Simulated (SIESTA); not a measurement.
Si in SIESTA: the effect of functional

Crystal: Si.

```
Si
1.0
     3.83132    0.00000    0.00000
    -1.91566    3.31802    0.00000
     0.00000    0.00000    6.33262
Si
4
Direct
  0.66667 0.33333 0.93699
  0.33333 0.66667 0.43699
  0.66667 0.33333 0.56301
  0.33333 0.66667 0.06301
```

This isn't the form of Si at room conditions, which is diamond.

Alike in all runs:

| Quantity | Value |
| --- | --- |
| Program | SIESTA 5.4.2 |
| Task | band structure |
| Basis | DZP (energy shift 0.003 Ry) |
| Grid cutoff | 500 Ry |
| Energy shift | 0.003 Ry |
| k mesh | 8 × 8 × 4 |
| Occupations | fermi-dirac, width 0.05 eV |
| Spin | no spin polarisation |

| functional | potentials or basis | gap on the mesh (eV) | pressure (GPa) |
| --- | --- | --- | --- |
| AM05 | PseudoDojo 0.4 standard (PBEsol files) | ? | ? |
| BLYP | PseudoDojo 0.4 standard (PBE files) | 0.69 | 6.8 |
| vdW-DF-cx | PseudoDojo 0.4 standard (PBE files) | 0.40 | 2.0 |

Question: What does the run with functional AM05 give?

Answer: gap on the mesh 0.37 eV; pressure 0.7 GPa.

Caveats: the potentials were made for another functional, which shifts forces and pressure; the basis of atomic orbitals isn't converged, which shifts pressures, moduli and gaps.

Wall-clock times with 4 atoms in the input: AM05 band structure, 31 s; BLYP band structure, 34 s; vdW-DF-cx band structure, 46 s. They ran on one thread of AMD EPYC 9R45 (Zen 5). Launch command of the longest: `siesta < Si.fdf > Si.out 2>&1`. This isn't a like-for-like benchmark. The hosts were shared, so the times are rough.
